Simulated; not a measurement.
# CrCl3: a trial structure relaxed, part 2 of 4

Where does CrCl3 go from the start given, structure listed in a database for this formula (P-1, No. 2)?

DFT PBE, scalar-relativistic, plane waves, PAW. The steps go on from the part before.

## 3. Full relaxation

input.yaml

```yaml
crystal:
  lattice:
    - [5.9959697142, 0.0, 0.0]
    - [-2.9939539373, 5.1951073216, 0.0]
    - [-0.9521325814, -1.6335001831, 5.9990567184]
  atoms:
    - { symbol: Cr, position: [0.16669417, 0.83326796, 0.99999691], spin: 2.92 }
    - { symbol: Cr, position: [0.83330583, 0.16673204, 3.09e-06], spin: 2.92 }
    - { symbol: Cl, position: [0.07390778, 0.42990995, 0.77754879] }
    - { symbol: Cl, position: [0.5703443, 0.9256745, 0.22233403] }
    - { symbol: Cl, position: [0.78631975, 0.78664955, 0.77657974] }
    - { symbol: Cl, position: [0.21368025, 0.21335045, 0.22342026] }
    - { symbol: Cl, position: [0.4296557, 0.0743255, 0.77766597] }
    - { symbol: Cl, position: [0.92609222, 0.57009005, 0.22245121] }
basis:
  ecutwfc: 420
kpoints:
  mp_grid: { grid: [6, 6, 6] }
hamiltonian:
  xc: pbe
scf:
  occupations: { method: gaussian, width: 0.02 }
output:
  forces: true
  stress: true
  eigenvalues: true
  populations: true
magnetization:
  spin_polarized: true
relax:
  adjacent_minimum: "off"
  f_tol: 0.01
  max_steps: 80
  cell: { stress_tol: 0.05 }
```

Started as:

```
dft run input.yaml --threads 4 --pin off --max-ram 10240MiB --backend cpu --events-out ev --progress --plain --runs-dir out
```

The program printed:

```text
Warning: RAYON_NUM_THREADS=4 ignored (pool sized by the plan → 4); use --threads N
Engine: dft, x86_64-unknown-linux-gnu
Pseudopotentials: kind: paw
Pseudopotential: Cr, paw, valence charge 14, recommended cutoff 420 eV (normal), Cr.paw
Pseudopotential: Cl, paw, valence charge 7, recommended cutoff 420 eV (normal), Cl.paw
Functional definition: PBE
  parameter kappa = 0.804
  parameter beta = 0.06672455060314922
  exchange = pbe_x(kappa = kappa, mu = beta*pi^2/3)
  correlation = pbe_c(beta = beta)
Crystal: 8 atoms, lattice volume = 186.869 Å³
Basis set: ecut = 420 eV, 3647 PW (Γ), exchange–correlation on 90×90×90 points (8 copies of the dense FFT grid, shifted against one another)
Bands: 46, of which v1, the nominal top of the filled ones, is band 35 counted from 1 (34 counted from 0)
Symmetry: 2 space group operations
Space group: P-1 (ITA 2), of the structure as read, at distance tolerance 5.7e-5 Å
Magnetic group: BNS 2.4 (UNI 4), of the structure as read, at distance tolerance 5.7e-5 Å
k-points: 112 of 216
Non-local potential: Cr, projectors of the file, l = 0: 3, l = 1: 2, l = 2: 3, l = 3: 1
Non-local potential: Cl, projectors of the file, l = 0: 2, l = 1: 2, l = 2: 2
PAW form: soft (Blöchl's): semilocal exchange-correlation on the pseudo side does not see the compensation charge
PAW one-centre angular grid: Cr, 590 points (default); XC on 64 Gauss nodes
PAW one-centre angular grid: Cl, 110 points (default); XC on 64 Gauss nodes
Initial density: superposition of atomic densities (chi_scale 0.1, normalization cell, long waves kept (reshape's long-wave potential 0.18 eV rms))
Starting moments: Σ|m| = 5.84 μB on 2 of 8 sites
Initial wavefunctions: pseudopotential atomic-orbital guess
Functional: x = pbe(κ = 0.804, μ = 0.2195149727645171), c = pbe(β = 0.06672455060314922)
SCF iter   1: F=—  HF=-13245.001596 eV  |F-HF|=—  |Δ(HF+E_count)|=         —  Δρ=5.72e-2 (↑5.72e-2 ↓2.62e-2)  dr2=2.16e1  dr2_m=9.15e-1  M=6.000 μB ∫|m|=6.458 μB  β_m=0.30  ethr=3.10e-3  ⟨swp⟩=8.9  Hψ=44861  notcnv=0
Mixer restart at iter 1: flushing history
preconditioner: auto → Resta (q_TF=auto, 2.316 Å⁻¹)  ε∞=5.8  [insulator: Δε(μ)=0.863 eV  Ē_g=9.086 eV  σ=0.020 eV  W_gap=1.00  n_scr=38 (ndim 8)  ℏωp=20.0 eV  f_vac=0.078  D(μ)=0.00/eV (n_scr^D=0)  ε∞_Penn≈5.8]
spin=Collinear: Resta preconditioning applied to the charge; magnetization (m = ρ↑ − ρ↓) channel mixes plain (no charge-response kernel on spin).
SCF iter   2: F=—  HF=-13242.027231 eV  |F-HF|=—  |Δ(HF+E_count)|=    2.97e0  Δρ=2.27e-2 (↑2.27e-2 ↓1.52e-2)  dr2=3.57e0  dr2_m=3.37e-1  M=6.000 μB ∫|m|=6.411 μB  β_m=0.37  ethr=3.10e-3  ⟨swp⟩=3.0  Hψ=24506  notcnv=0  defer=896
SCF iter   3: F=—  HF=-13241.359860 eV  |F-HF|=—  |Δ(HF+E_count)|=   6.67e-1  Δρ=1.17e-2 (↑1.17e-2 ↓1.06e-2)  dr2=7.21e-1  dr2_m=1.14e-1  M=6.000 μB ∫|m|=6.448 μB  β_m=0.57  ethr=3.10e-3  ⟨swp⟩=2.6  Hψ=16062  notcnv=0  defer=896
SCF iter   4: F=—  HF=-13241.547170 eV  |F-HF|=—  |Δ(HF+E_count)|=   1.87e-1  Δρ=4.75e-3 (↑3.14e-3 ↓4.75e-3)  dr2=1.31e-1  dr2_m=4.01e-3  M=6.000 μB ∫|m|=6.505 μB  β_m=0.76  ethr=1.03e-3  ⟨swp⟩=2.0  Hψ=17263  notcnv=0  defer=896
SCF iter   5: F=—  HF=-13241.586981 eV  |F-HF|=—  |Δ(HF+E_count)|=         —  Δρ=1.43e-3 (↑1.43e-3 ↓5.91e-4)  dr2=3.87e-3  dr2_m=1.07e-3  M=6.000 μB ∫|m|=6.545 μB  β_m=0.76  ethr=1.87e-4  ⟨swp⟩=2.7  Hψ=16860  notcnv=0  defer=896
Mixer restart at iter 5: flushing history
SCF iter   6: F=—  HF=-13241.589977 eV  |F-HF|=—  |Δ(HF+E_count)|=   3.00e-3  Δρ=3.02e-4 (↑2.33e-4 ↓3.02e-4)  dr2=9.07e-4  dr2_m=1.18e-5  M=6.000 μB ∫|m|=6.545 μB  β_m=0.78  ethr=5.52e-6  ⟨swp⟩=2.0  Hψ=20905  notcnv=0  defer=896
SCF iter   7: F=—  HF=-13241.590541 eV  |F-HF|=—  |Δ(HF+E_count)|=   5.65e-4  Δρ=4.42e-4 (↑4.42e-4 ↓1.65e-4)  dr2=8.67e-4  dr2_m=4.47e-5  M=6.000 μB ∫|m|=6.550 μB  β_m=0.78  ethr=1.30e-6  ⟨swp⟩=2.0  Hψ=19513  notcnv=0  defer=896
SCF iter   8: F=—  HF=-13241.590754 eV  |F-HF|=—  |Δ(HF+E_count)|=   2.12e-4  Δρ=1.83e-4 (↑1.83e-4 ↓6.60e-5)  dr2=1.07e-4  dr2_m=8.34e-6  M=6.000 μB ∫|m|=6.549 μB  β_m=0.89  ethr=1.24e-6  ⟨swp⟩=2.0  Hψ=19264  notcnv=0  defer=896
SCF iter   9: F=—  HF=-13241.590815 eV  |F-HF|=—  |Δ(HF+E_count)|=   6.10e-5  Δρ=7.97e-5 (↑7.97e-5 ↓3.52e-5)  dr2=2.56e-5  dr2_m=9.76e-7  M=6.000 μB ∫|m|=6.549 μB  β_m=0.95  ethr=1.53e-7  ⟨swp⟩=2.2  Hψ=15320  notcnv=0  defer=896
SCF iter  10: F=—  HF=-13241.590796 eV  |F-HF|=—  |Δ(HF+E_count)|=   1.87e-5  Δρ=6.17e-6 (↑6.17e-6 ↓3.98e-6)  dr2=3.01e-7  dr2_m=7.49e-9  M=6.000 μB ∫|m|=6.549 μB  β_m=0.97  ethr=3.66e-8  ⟨swp⟩=2.4  Hψ=18498  notcnv=0  defer=896
SCF iter  11: F=—  HF=-13241.590796 eV  |F-HF|=—  |Δ(HF+E_count)|=   3.56e-7  Δρ=2.31e-6 (↑2.23e-6 ↓2.31e-6)  dr2=6.34e-8  dr2_m=6.83e-11  M=6.000 μB ∫|m|=6.549 μB  β_m=0.99  ethr=4.30e-10  ⟨swp⟩=2.0  Hψ=16555  notcnv=0  defer=896
SCF iter  12: F=-13241.590796 eV  HF=-13241.590796 eV  |F-HF|=1.86e-10  |Δ(HF+E_count)|=   4.34e-8  Δρ=5.78e-7 (↑5.78e-7 ↓5.22e-7)  dr2=4.20e-9  dr2_m=1.05e-11  M=6.000 μB ∫|m|=6.549 μB  ethr=9.06e-11  ⟨swp⟩=12.2  Hψ=43967  notcnv=0
SCF 1 converged in 12 iterations: F = -13241.590796 eV  dr2 = 4.20e-9
relax step   1: F+E_penalty+E_count = -13241.59079632 eV  Δ(F+E_penalty+E_count) = +0.000e0 eV  max|allowed force component| = 2.830e-2 eV/Å  Δτ_max = 0.0000 Å  P = +0.911 GPa  Ω = 186.869 Å³  (12 SCF iters, dr2 threshold 1.00e-7 eV, accepted)
[... from here on, the SCF cycles and remarks between the steps are left out ...]
relax step   2: F+E_penalty+E_count = -13241.61871652 eV  Δ(F+E_penalty+E_count) = -2.792e-2 eV  max|allowed force component| = 1.410e-1 eV/Å  Δτ_max = 0.0752 Å  P = +0.374 GPa  Ω = 199.782 Å³  energy of the carried Pulay correction = -1.364e-3 eV  (9 SCF iters, dr2 threshold 8.00e-7 eV, accepted)
relax step   3: F+E_penalty+E_count = -13241.63301676 eV  Δ(F+E_penalty+E_count) = -1.430e-2 eV  max|allowed force component| = 2.483e-2 eV/Å  Δτ_max = 0.0095 Å  P = +0.096 GPa  Ω = 200.265 Å³  energy of the carried Pulay correction = -1.413e-3 eV  (7 SCF iters, dr2 threshold 8.00e-7 eV, accepted)
relax step   4: F+E_penalty+E_count = -13241.63784398 eV  Δ(F+E_penalty+E_count) = -4.827e-3 eV  max|allowed force component| = 7.892e-3 eV/Å  Δτ_max = 0.0285 Å  P = +0.075 GPa  Ω = 204.169 Å³  energy of the carried Pulay correction = -1.807e-3 eV  (7 SCF iters, dr2 threshold 4.00e-7 eV, accepted)
relax step   5: F+E_penalty+E_count = -13241.63751131 eV  Δ(F+E_penalty+E_count) = +3.327e-4 eV  max|allowed force component| = 2.721e-2 eV/Å  Δτ_max = 0.0041 Å  P = -0.169 GPa  Ω = 205.713 Å³  energy of the carried Pulay correction = -1.960e-3 eV  (8 SCF iters, dr2 threshold 2.22e-8 eV, rejected (line search))
relax step   6: F+E_penalty+E_count = -13241.63793164 eV  Δ(F+E_penalty+E_count) = -8.766e-5 eV  max|allowed force component| = 8.237e-4 eV/Å  Δτ_max = 0.0025 Å  P = +0.008 GPa  Ω = 204.815 Å³  energy of the carried Pulay correction = -1.871e-3 eV  (10 SCF iters, accepted)
relax step   7: F+E_penalty+E_count = -13241.63791979 eV  Δ(F+E_penalty+E_count) = +1.184e-5 eV  max|allowed force component| = 3.902e-4 eV/Å  Δτ_max = 0.0032 Å  P = -0.001 GPa  Ω = 205.340 Å³  energy of the carried Pulay correction = -1.923e-3 eV  (9 SCF iters, accepted)
relax step   8: F+E_penalty+E_count = -13241.64428958 eV  Δ(F+E_penalty+E_count) = -6.370e-3 eV  max|allowed force component| = 6.084e-4 eV/Å  Δτ_max = 0.0000 Å  P = +0.067 GPa  Ω = 205.340 Å³  stress off target by 1.37e-1 GPa  SCF on the basis re-selected at this cell (its energy is not comparable with the rows above)  (10 SCF iters)
relax step   9: F+E_penalty+E_count = -13241.64602832 eV  Δ(F+E_penalty+E_count) = -1.739e-3 eV  max|allowed force component| = 2.891e-3 eV/Å  Δτ_max = 0.0192 Å  P = +0.044 GPa  Ω = 208.543 Å³  energy of the carried Pulay correction = -3.471e-4 eV  (8 SCF iters, dr2 threshold 4.72e-8 eV, accepted)
relax step  10: F+E_penalty+E_count = -13241.64647059 eV  Δ(F+E_penalty+E_count) = -4.423e-4 eV  max|allowed force component| = 2.363e-3 eV/Å  Δτ_max = 0.0194 Å  P = +0.021 GPa  Ω = 211.925 Å³  energy of the carried Pulay correction = -7.987e-4 eV  (9 SCF iters, dr2 threshold 1.87e-8 eV, accepted)
relax step  11: F+E_penalty+E_count = -13241.64638733 eV  Δ(F+E_penalty+E_count) = +8.326e-5 eV  max|allowed force component| = 1.730e-3 eV/Å  Δτ_max = 0.0042 Å  P = +0.007 GPa  Ω = 212.715 Å³  energy of the carried Pulay correction = -9.187e-4 eV  (10 SCF iters, accepted)
relax step  12: F+E_penalty+E_count = -13241.64758564 eV  Δ(F+E_penalty+E_count) = -1.198e-3 eV  max|allowed force component| = 1.633e-3 eV/Å  Δτ_max = 0.0000 Å  P = +0.009 GPa  Ω = 212.715 Å³  stress off target by 2.65e-2 GPa  SCF on the basis re-selected at this cell (its energy is not comparable with the rows above)  (11 SCF iters)
basis re-selected at this cell: Δ(F+E_penalty+E_count) = -1.198e-3 eV, ΔP = +0.002 GPa vs the last step (what re-selecting the basis moved, of the pressure what is left beyond the Pulay correction that the steps carried, after the strain that the cell walked since its last selection, with what the two solves' SCF thresholds leave and, on support functions, any second-order correction that the steps lacked; it is no measure of the basis error at this ecutwfc). The dense FFT grid was sized anew with the basis: this SCF ran on 45×45×48 points, the steps before it on 45×45×45, so part of this shift can come from that change (see relax.cell in the input reference). This SCF's stress stands 2.65e-2 GPa from its target on what of the cell is left free (relax.cell.stress_tol is 5.00e-2 GPa) and its largest allowed force component is 1.63e-3 eV/Å (relax.f_tol is 1.00e-2 eV/Å): within both
SCF converged after 11 iterations
Magnetization: 6.0000 μB (38.0000 up, 32.0000 down)
Absolute magnetization: 6.5690 μB (∫|ρ↑−ρ↓|, with the PAW one-centre terms)
Spin contamination: 0.0779 ħ² per cell (⟨S²⟩ above its minimum at these occupations)
Per-site moments (μB) at R_I (Å): [(2.6636606913734897, 0.9729495300967717), (2.663660691373488, 0.9729495300967713), (-0.010728476239091397, 0.9729495300967717), (-0.010726727847497083, 0.9729512095386522), (-0.010725240638518624, 0.9729930907481442), (-0.010725240638518917, 0.9729930907481448), (-0.010726727847496852, 0.9729512095386517), (-0.010728476239091242, 0.9729495300967713)]
Free energy (F): -13241.647586 eV
Harris-Foulkes:  -13241.647586 eV  (|F-HF|=1.18e-10)
Internal energy: -13241.647586 eV  (E = F + TS)
E sigma→0 (E₀):  -13241.647586 eV
Fermi energy:    3.282887 eV
--- Per-component energies (eV) ---
  E_band       = -908.038565
  E_kinetic    = 1642.941545
  E_local      = -8184.684218  (includes V_loc(G=0)·N_el)
  E_nonlocal   = 333.078871
  E_hartree    = 3421.534853
  E_xc         = -917.071960
  E_vxc        = -1081.550652  (∫ρ·V_xc dr)
  E_paw        = -6347.801638  (= ΣΔE_a)
  E_vpaw       = -460.895222  (= ΣTr[D̂ρ^β])
  E_aug_tail   = 0.001309  (compensation charges beyond the density's cutoff)
  E_ewald      = -3189.646348
  E_smearing   = -0.000000  (= −TS)
  E_closure    = 0.000000  (closes the sum)
  Σ components = -13241.647586   (vs F -13241.647586, Δ=0.00e0)
--- Forces (eV/Å), atoms counted from 1 ---
  atom   1  Cr    -0.00003665    -0.00001803     0.00004021
  atom   2  Cr     0.00003665     0.00001803    -0.00004021
  atom   3  Cl     0.00066901     0.00020735    -0.00102731
  atom   4  Cl     0.00012945    -0.00064282     0.00096273
  atom   5  Cl    -0.00046956    -0.00074362    -0.00163303
  atom   6  Cl     0.00046956     0.00074362     0.00163303
  atom   7  Cl    -0.00012945     0.00064282    -0.00096273
  atom   8  Cl    -0.00066901    -0.00020735     0.00102731
  max |Σ_I F_I| component: 0.00e0 eV/Å
--- Stress (GPa, compression-positive) ---
        0.000479       0.000517       0.000602
        0.000517       0.000887       0.000984
        0.000602       0.000984       0.026440
  P = ⅓ Tr σ = 0.0093 GPa (0.093 kbar)
--- Band table (eV; the first three rows and the last of 224) ---
  k-point 0 ↑: bands = ["-70.1874", "-70.1860", "-41.5293", "-41.5293", "-41.5275", "-41.5238", "-41.5161", "-41.5161", "-12.8926", "-12.0341", "-11.9131", "-11.9115", "-11.7915", "-11.7910", "-2.6233", "-2.2688", "-1.6939", "-1.6840", "-1.6592", "-1.6306", "-1.2587", "-1.1996", "-1.1856", "-0.5031", "-0.4422", "-0.4284", "0.3502", "0.7176", "0.7288", "0.8420", "1.0425", "1.0441", "1.6031", "1.9347", "1.9528", "2.0083", "2.1979", "2.2100", "4.2159", "4.2332", "4.4634", "4.4750", "8.0000", "9.6958", "10.0302", "11.2285"]
[... 3 lines left out ...]
--- Relaxed structure (10 steps of the walk, 9 accepted, 2 SCFs on fresh bases) ---
  F+E_penalty+E_count = -13241.64758564 eV   max|allowed force component| = 1.633e-3 eV/Å   (the final SCF, on the basis selected at the relaxed cell)
  cell:  # Å, volume = 212.7150 Å³
    - [6.062108261880452, -0.0021415432531054083, 0.003542329956377895]
    - [-3.0288342522845175, 5.251231755998934, 0.0004916695103508574]
    - [-0.9585074996092846, -1.6478608580766168, 6.682196746115956]
  atoms:
    - { symbol: Cr, position: [0.1666651792623965, 0.8333361986324739, 0.9999993486480131] }
    - { symbol: Cr, position: [0.8333348207376033, 0.16666380136752607, 6.513519868303662e-7] }
    - { symbol: Cl, position: [0.07725029095420738, 0.43742371353986353, 0.8003305977098193] }
    - { symbol: Cl, position: [0.562708568237749, 0.9226170424687447, 0.19967166216814566] }
    - { symbol: Cl, position: [0.7974207288508746, 0.7975523271839216, 0.8002162525088934] }
    - { symbol: Cl, position: [0.20257927114912538, 0.2024476728160781, 0.19978374749110644] }
    - { symbol: Cl, position: [0.43729143176225105, 0.07738295753125518, 0.8003283378318543] }
    - { symbol: Cl, position: [0.9227497090457928, 0.5625762864601365, 0.19966940229018082] }
--- Löwdin populations: 8 sites ---
  site symbol       q [e]    m [muB]
     0     Cr     13.0356     2.9366
     1     Cr     13.0356     2.9366
     2     Cl      7.2584     0.0025
     3     Cl      7.2584     0.0025
     4     Cl      7.2585     0.0025
     5     Cl      7.2585     0.0025
     6     Cl      7.2584     0.0025
     7     Cl      7.2584     0.0025
  spilling = 0.005403 (of n_electrons = 70.000000)
```

Run time: 13 min. Hardware: 4 threads of AMD EPYC 7R43 (Zen 3), shared host; peak memory 1.8 GiB.

Relaxation path:

```csv
step,energy from step 1 (eV/cell),largest force component (eV/Å),pressure (GPa),volume (Å³)
1,0.0000,0.0283,0.91,186.87
2,-0.0279,0.1410,0.37,199.78
3,-0.0422,0.0248,0.10,200.27
4,-0.0470,0.0079,0.07,204.17
5,-0.0467,0.0272,-0.17,205.71
6,-0.0471,0.0008,0.01,204.82
7,-0.0471,0.0004,0.00,205.34
8,-0.0535,0.0006,0.07,205.34
9,-0.0552,0.0029,0.04,208.54
10,-0.0557,0.0024,0.02,211.93
11,-0.0556,0.0017,0.01,212.72
12,-0.0568,0.0016,0.01,212.72
```

Step 1 is the start. Steps 8, 12 each repeat the geometry before them on a plane-wave basis chosen anew, so the energy can jump there without any move. Step 5 was tried and not accepted.

|  | before | after | change |
| --- | --- | --- | --- |
| a (Å) | 5.996 | 6.062 | +1.1 % |
| b (Å) | 5.996 | 6.062 | +1.1 % |
| c (Å) | 6.290 | 6.949 | +10.5 % |
| α (°) | 98.59 | 97.84 | -0.8 % |
| β (°) | 98.71 | 97.89 | -0.8 % |
| γ (°) | 119.95 | 120.00 | 0.0 % |
| volume (Å³/atom) | 23.36 | 26.59 | +13.8 % |
| shortest distance (Å) | 2.351 | 2.359 | +0.3 % |
| space group (0.01 Å) | P-1 | C2/m | changed |

The end holds layers, chains or molecules that no bond joins, and this functional has no dispersion term, so the space between them comes out too large.

Forces and stress were held to the start's 2 operations: a distortion of lower symmetry was not tested.

Site by site:

| atom | moment in the atom's sphere (μB) | Löwdin electrons |
| --- | --- | --- |
| Cr1 | 2.66 | 13.04 |
| Cr2 | 2.66 | 13.04 |
| Cl3 | -0.01 | 7.26 |
| Cl4 | -0.01 | 7.26 |
| Cl5 | -0.01 | 7.26 |
| Cl6 | -0.01 | 7.26 |
| Cl7 | -0.01 | 7.26 |
| Cl8 | -0.01 | 7.26 |

The Löwdin counts miss 0.38 of the 70 electrons, which the atomic orbitals do not span, so they are no charges.

(Part 2 of 4 ends here.)
